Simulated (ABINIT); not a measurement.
# ZrB (Fm-3m) in ABINIT: a series of runs

One crystal, ZrB, is run at these levels: LDA, PBEsol; tasks: single point.

All numbers are computed with ABINIT 10.8.3 (patched build); they aren't measurements. Logs are shortened: lines on timing, memory, paths and dates and some standing lists are left out, and cuts for length are marked. The log counts tension as positive stress, the text compression.

## Step 1: Starting point

It takes space group Fm-3m (No. 225, cubic). Conventional cell: a = 4.650 Å, b = 4.650 Å, c = 4.650 Å, α = 90.00°, β = 90.00°, γ = 90.00°. Around Zr (site symmetry m-3m) lie 6 B at 2.33 Å. B (site symmetry m-3m) has 6 Zr at 2.33 Å as nearest neighbours.

## Step 2: Single point, LDA

Contents of run.abi:

```
pp_dirpath "./"
pseudos "Zr.upf, B.upf"

acell 6.2135074315 6.2135074315 6.2135074315
rprim
     0.0000000000     0.7071067812     0.7071067812
     0.7071067812     0.0000000000     0.7071067812
     0.7071067812     0.7071067812     0.0000000000
ntypat 2
znucl 40 5
natom 2
typat 1 2
xred
     0.0000000000     0.0000000000     0.0000000000
     0.5000000000     0.5000000000     0.5000000000

ecut 761.918815 eV

kptopt 1
ngkpt 8 8 8
nshiftk 1
shiftk 0.0 0.0 0.0

ixc 7

nband 12
occopt 3
tsmear 0.05 eV

nstep 100
tolvrs 1.0e-10

iomode 3
prtwf 0
prtden 0
prteig 0
prtebands 0
enunit 2
```

Potentials or basis: PseudoDojo NC SR LDA v0.4.1 standard.

The run is started by

```console
abinit run.abi > log 2>&1
```

run.abo:

```text
.Version 10.8.3 of ABINIT
 Symmetries : space group Fm -3 m (#225); Bravais cF (face-center cubic)
================================================================================
 Values of the parameters that define the memory need of the present run
     intxc =       0    ionmov =       0      iscf =       7    lmnmax =       6
     lnmax =       6     mgfft =      30  mpssoang =       3    mqgrid =    3001
     natom =       2  nloc_mem =       1    nspden =       1   nspinor =       1
    nsppol =       1      nsym =      48    n1xccc =    2501    ntypat =       2
    occopt =       3   xclevel =       1
       mpw =        1217          nfft =       27000          nkpt =          29
================================================================================
================================================================================

--------------------------------------------------------------------------------
------------- Echo of variables that govern the present computation ------------
--------------------------------------------------------------------------------
 -outvars: echo values of preprocessed input variables --------
            acell      6.2135074315E+00  6.2135074315E+00  6.2135074315E+00 Bohr
              amu      9.12240000E+01  1.08110000E+01
             ecut      2.80000000E+01 Hartree
           enunit           2
              ixc           7
         kptrlatt        8    0    0      0    8    0      0    0    8
          kptrlen      4.97080595E+01
            natom           2
            nband          12
            ngfft          30      30      30
             nkpt          29
            nstep         100
             nsym          48
           ntypat           2
           occopt           3
           prtden           0
        prtebands           0
           prteig           0
            prtwf           0
            rprim      0.0000000000E+00  7.0710678120E-01  7.0710678120E-01
                       7.0710678120E-01  0.0000000000E+00  7.0710678120E-01
                       7.0710678120E-01  7.0710678120E-01  0.0000000000E+00
          spgroup         225
           tolvrs      1.00000000E-10
           tsmear      1.83746611E-03 Hartree
            typat      1  2
           xangst      0.0000000000E+00  0.0000000000E+00  0.0000000000E+00
                       2.3249999985E+00  2.3249999985E+00  2.3249999985E+00
            xcart      0.0000000000E+00  0.0000000000E+00  0.0000000000E+00
                       4.3936132399E+00  4.3936132399E+00  4.3936132399E+00
             xred      0.0000000000E+00  0.0000000000E+00  0.0000000000E+00
                       5.0000000000E-01  5.0000000000E-01  5.0000000000E-01
            znucl       40.00000    5.00000

================================================================================

 chkinp: Checking input parameters for consistency.

================================================================================
== DATASET  1 ==================================================================

--- !DatasetInfo
iteration_state: {dtset: 1, }
dimensions: {natom: 2, nkpt: 29, mband: 12, nsppol: 1, nspinor: 1, nspden: 1, mpw: 1217, }
cutoff_energies: {ecut:  28.0, pawecutdg:  -1.0, }
electrons: {nelect:   1.50000000E+01, charge:   0.00000000E+00, occopt:   3.00000000E+00, tsmear:   1.83746611E-03, }
meta: {optdriver: 0, ionmov: 0, optcell: 0, iscf: 7, paral_kgb: 0, }
...

 Exchange-correlation functional for the present dataset will be:
  LDA: Perdew-Wang 92 LSD fit to Ceperley-Alder data - ixc=7
  J.P.Perdew and Y.Wang, PRB 45, 13244 (1992)

 Real(R)+Recip(G) space primitive vectors, cartesian coordinates (Bohr,Bohr^-1):
 R(1)=  0.0000000  4.3936132  4.3936132  G(1)= -0.1138016  0.1138016  0.1138016
 R(2)=  4.3936132  0.0000000  4.3936132  G(2)=  0.1138016 -0.1138016  0.1138016
 R(3)=  4.3936132  4.3936132  0.0000000  G(3)=  0.1138016  0.1138016 -0.1138016
 Unit cell volume ucvol=  1.6962719E+02 bohr^3
 Angles (23,13,12)=  6.00000000E+01  6.00000000E+01  6.00000000E+01 degrees

 getcut: wavevector=  0.0000  0.0000  0.0000  ngfft=  30  30  30
         ecut(hartree)=     28.000   => boxcut(ratio)=   2.02919

--- Pseudopotential description ------------------------------------------------
- pspini: atom type   1  psp file is ./Zr.upf
12 -1012 2 -1 1584                            pspcod,pspxc,lmax,lloc,mmax
     nproj     2     2     2

- pspini: atom type   2  psp file is ./B.upf
12 -1012 1 -1 1498                            pspcod,pspxc,lmax,lloc,mmax
     nproj     2     2     0

   3.31032686E+02                                ecore*ucvol(ha*bohr**3)
--------------------------------------------------------------------------------

================================================================================

--- !BeginCycle
iteration_state: {dtset: 1, }
solver: {iscf: 7, nstep: 100, nline: 4, wfoptalg: 0, }
tolerances: {tolvrs: 1.00E-10, }
...

     iter   Etot(hartree)      deltaE(h)  residm     vres2
 ETOT  1  -53.594523147276    -5.359E+01 1.353E-01 1.715E+02
 ETOT  2  -53.637395195487    -4.287E-02 1.207E-01 8.341E+01
 ETOT  3  -53.660891132836    -2.350E-02 2.103E-02 8.777E-02
 ETOT  4  -53.660930234974    -3.910E-05 1.431E-03 2.762E-03
 ETOT  5  -53.660931200591    -9.656E-07 7.540E-04 1.463E-04
 ETOT  6  -53.660931247007    -4.642E-08 4.358E-04 6.839E-06
 ETOT  7  -53.660931249074    -2.067E-09 2.534E-04 8.252E-08
 ETOT  8  -53.660931249100    -2.595E-11 1.407E-04 1.402E-10
 ETOT  9  -53.660931249100    -3.197E-13 8.102E-05 5.849E-12

 At SCF step    9       vres2   =  5.85E-12 < tolvrs=  1.00E-10 =>converged.

 Cartesian components of stress tensor (hartree/bohr^3)
  sigma(1 1)= -8.24981098E-04  sigma(3 2)=  0.00000000E+00
  sigma(2 2)= -8.24981098E-04  sigma(3 1)=  0.00000000E+00
  sigma(3 3)= -8.24981098E-04  sigma(2 1)=  0.00000000E+00

--- !ResultsGS
iteration_state: {dtset: 1, }
comment   : Summary of ground state results
lattice_vectors:
- [  0.0000000,   4.3936132,   4.3936132, ]
- [  4.3936132,   0.0000000,   4.3936132, ]
- [  4.3936132,   4.3936132,   0.0000000, ]
lattice_lengths: [   6.21351,    6.21351,    6.21351, ]
lattice_angles: [ 60.000,  60.000,  60.000, ] # degrees, (23, 13, 12)
lattice_volume:   1.6962719E+02
convergence: {deltae: -3.197E-13, res2:  5.849E-12, residm:  8.102E-05, diffor: null, }
etotal    :  -5.36609312E+01
entropy   :   0.00000000E+00
fermie    :   3.99790993E-01
cartesian_stress_tensor: # hartree/bohr^3
- [ -8.24981098E-04,   0.00000000E+00,   0.00000000E+00, ]
- [  0.00000000E+00,  -8.24981098E-04,   0.00000000E+00, ]
- [  0.00000000E+00,   0.00000000E+00,  -8.24981098E-04, ]
pressure_GPa:   2.4272E+01
xred      :
- [  0.0000E+00,   0.0000E+00,   0.0000E+00, Zr]
- [  5.0000E-01,   5.0000E-01,   5.0000E-01,  B]
cartesian_forces: # hartree/bohr
- [ -0.00000000E+00,  -0.00000000E+00,  -0.00000000E+00, ]
- [ -0.00000000E+00,  -0.00000000E+00,  -0.00000000E+00, ]
force_length_stats: {min:   0.00000000E+00, max:   0.00000000E+00, mean:   0.00000000E+00, }
...

 Integrated electronic density in atomic spheres:
 ------------------------------------------------
 Atom  Sphere_radius  Integrated_density
    1        2.00000          8.53502429
    2        2.00000          2.59075286
================================================================================

 ----iterations are completed or convergence reached----

 Mean square residual over all n,k,spin=   34.375E-08; max=  81.023E-06
 reduced coordinates (array xred) for    2 atoms
       0.000000000000      0.000000000000      0.000000000000
       0.500000000000      0.500000000000      0.500000000000
 rms dE/dt=  0.0000E+00; max dE/dt=  0.0000E+00; dE/dt below (all hartree)
    1       0.000000000000      0.000000000000      0.000000000000
    2       0.000000000000      0.000000000000      0.000000000000

 cartesian coordinates (angstrom) at end:
    1      0.00000000000000     0.00000000000000     0.00000000000000
    2      2.32499999847314     2.32499999847314     2.32499999847314

 cartesian forces (hartree/bohr) at end:
    1     -0.00000000000000    -0.00000000000000    -0.00000000000000
    2     -0.00000000000000    -0.00000000000000    -0.00000000000000
 frms,max,avg= 0.0000000E+00 0.0000000E+00   0.000E+00  0.000E+00  0.000E+00 h/b

 cartesian forces (eV/Angstrom) at end:
    1     -0.00000000000000    -0.00000000000000    -0.00000000000000
    2     -0.00000000000000    -0.00000000000000    -0.00000000000000
 frms,max,avg= 0.0000000E+00 0.0000000E+00   0.000E+00  0.000E+00  0.000E+00 e/A
 length scales=  6.213507431500  6.213507431500  6.213507431500 bohr
              =  3.288046530296  3.288046530296  3.288046530296 angstroms
 Fermi (or HOMO) energy (hartree) =   0.39979   Average Vxc (hartree)=  -0.46522
 Eigenvalues (hartree) for nkpt=  29  k points:
 kpt#   1, nband= 12, wtk=  0.00195, kpt=  0.0000  0.0000  0.0000 (reduced coord)
  -1.31580   -0.49963   -0.49963   -0.49963    0.09641    0.46817    0.46817    0.46817
   0.53508    0.53509    0.54003    0.54003
      occupation numbers for kpt#   1
   2.00000    2.00000    2.00000    2.00000    2.00000    0.00000    0.00000    0.00000
   0.00000    0.00000    0.00000    0.00000
 prteigrs : prtvol=0 or 1, do not print more k-points.

 Fermi (or HOMO) energy (eV) =  10.87887   Average Vxc (eV)= -12.65932
 Eigenvalues (   eV  ) for nkpt=  29  k points:
 kpt#   1, nband= 12, wtk=  0.00195, kpt=  0.0000  0.0000  0.0000 (reduced coord)
 -35.80475  -13.59563  -13.59563  -13.59563    2.62343   12.73968   12.73968   12.73968
  14.56037   14.56041   14.69503   14.69503
 prteigrs : prtvol=0 or 1, do not print more k-points.

--- !EnergyTerms
iteration_state     : {dtset: 1, }
comment             : Components of total free energy in Hartree
kinetic             :  1.66461299206547E+01
hartree             :  6.25404800300572E+00
xc                  : -1.13113600051733E+01
Ewald energy        : -4.43794561828008E+01
psp_core            :  1.95153079849751E+00
local_psp           : -2.81997490808026E+01
non_local_psp       :  5.37834468076538E+00
internal            : -5.36605118658534E+01
'-kT*entropy'       : -4.19383246791791E-04
total_energy        : -5.36609312491002E+01
total_energy_eV     : -1.46018832653830E+03
band_energy         : -3.55041582713383E+00
...

 Cartesian components of stress tensor (hartree/bohr^3)
  sigma(1 1)= -8.24981098E-04  sigma(3 2)=  0.00000000E+00
  sigma(2 2)= -8.24981098E-04  sigma(3 1)=  0.00000000E+00
  sigma(3 3)= -8.24981098E-04  sigma(2 1)=  0.00000000E+00

-Cartesian components of stress tensor (GPa)         [Pressure=  2.4272E+01 GPa]
- sigma(1 1)= -2.42717819E+01  sigma(3 2)=  0.00000000E+00
- sigma(2 2)= -2.42717819E+01  sigma(3 1)=  0.00000000E+00
- sigma(3 3)= -2.42717819E+01  sigma(2 1)=  0.00000000E+00

== END DATASET(S) ==============================================================
================================================================================

 -outvars: echo values of variables after computation  --------
            acell      6.2135074315E+00  6.2135074315E+00  6.2135074315E+00 Bohr
           etotal     -5.3660931249E+01
            fcart     -0.0000000000E+00 -0.0000000000E+00 -0.0000000000E+00
                      -0.0000000000E+00 -0.0000000000E+00 -0.0000000000E+00
            rprim      0.0000000000E+00  7.0710678120E-01  7.0710678120E-01
                       7.0710678120E-01  0.0000000000E+00  7.0710678120E-01
                       7.0710678120E-01  7.0710678120E-01  0.0000000000E+00
           strten     -8.2498109777E-04 -8.2498109777E-04 -8.2498109777E-04
                       0.0000000000E+00  0.0000000000E+00  0.0000000000E+00
           xangst      0.0000000000E+00  0.0000000000E+00  0.0000000000E+00
                       2.3249999985E+00  2.3249999985E+00  2.3249999985E+00
             xred      0.0000000000E+00  0.0000000000E+00  0.0000000000E+00
                       5.0000000000E-01  5.0000000000E-01  5.0000000000E-01
 Calculation completed.
```

Wall time 12 s (1 thread of Arm Neoverse V1, shared host); peak memory 0.06 GiB.

What came out:

| Property | Result |
| --- | --- |
| Free energy | -1460.1883 eV |
| Band gap on the k mesh | none (metal or under the smearing width) |
| Valence electrons inside the program's atomic spheres | Zr 8.54; B 2.59 |

Levels at points of the mesh, in eV from the Fermi level:
| k point | band 6 | band 7 | band 8 | band 9 | band 10 | band 11 |
| --- | --- | --- | --- | --- | --- | --- |
| (0.00, 0.00, 0.00) | 1.86 | 1.86 | 1.86 | 3.68 | 3.68 | 3.82 |
| (0.50, 0.00, 0.00) | -3.47 | -1.44 | -1.44 | 5.70 | 5.70 | 7.29 |
| (0.50, 0.50, 0.00) | -1.16 | -0.27 | 2.55 | 2.55 | 5.46 | 6.86 |

Caveat: the cutoff is too short for stress, so the log's stress isn't used.

## Step 3: Single point, PBEsol

Contents of run.abi:

```
# Pseudopotentials
pp_dirpath "./"
pseudos "Zr.upf, B.upf"

# Structure
acell 3*1.0
rprim
     0.0000000000     4.3936132398     4.3936132398
     4.3936132398     0.0000000000     4.3936132398
     4.3936132398     4.3936132398     0.0000000000
ntypat 2
znucl 40 5
natom 2
typat 1 2
xred
     0.0000000000     0.0000000000     0.0000000000
     0.5000000000     0.5000000000     0.5000000000

# Plane-wave basis
ecut 34.0

# k points
kptopt 1
ngkpt 8 8 8
nshiftk 1
shiftk 0.0 0.0 0.0

# Exchange and correlation
ixc -116133

# Bands and occupations
nband 12
occopt 3
tsmear 0.00183747

# SCF cycle
nstep 100
tolvrs 1.0e-10

# Output
iomode 3
prtwf 0
prtden 0
prteig 0
prtebands 0
```

Potentials or basis: PseudoDojo NC SR PBEsol v0.4.1 standard.

The run is started by

```console
abinit run.abi > log 2>&1
```

It took 13 s on 1 thread of Arm Neoverse V2, shared host; peak memory 0.07 GiB.

Results (log left out):

- Free energy: -1457.2218 eV
- Pressure: 29.7 GPa
- Band gap on the k mesh: none (metal or under the smearing width)
- Valence electrons inside the program's atomic spheres: Zr 8.49; B 2.55

Levels at points of the mesh, in eV from the Fermi level:
| k point | band 6 | band 7 | band 8 | band 9 | band 10 | band 11 |
| --- | --- | --- | --- | --- | --- | --- |
| (0.00, 0.00, 0.00) | 1.87 | 1.87 | 1.87 | 3.68 | 3.68 | 3.86 |
| (0.50, 0.00, 0.00) | -3.56 | -1.43 | -1.43 | 5.74 | 5.74 | 7.35 |
| (0.50, 0.50, 0.00) | -1.18 | -0.31 | 2.56 | 2.56 | 5.47 | 6.91 |

Caveat: the pressure on the cell as given is tens of GPa.
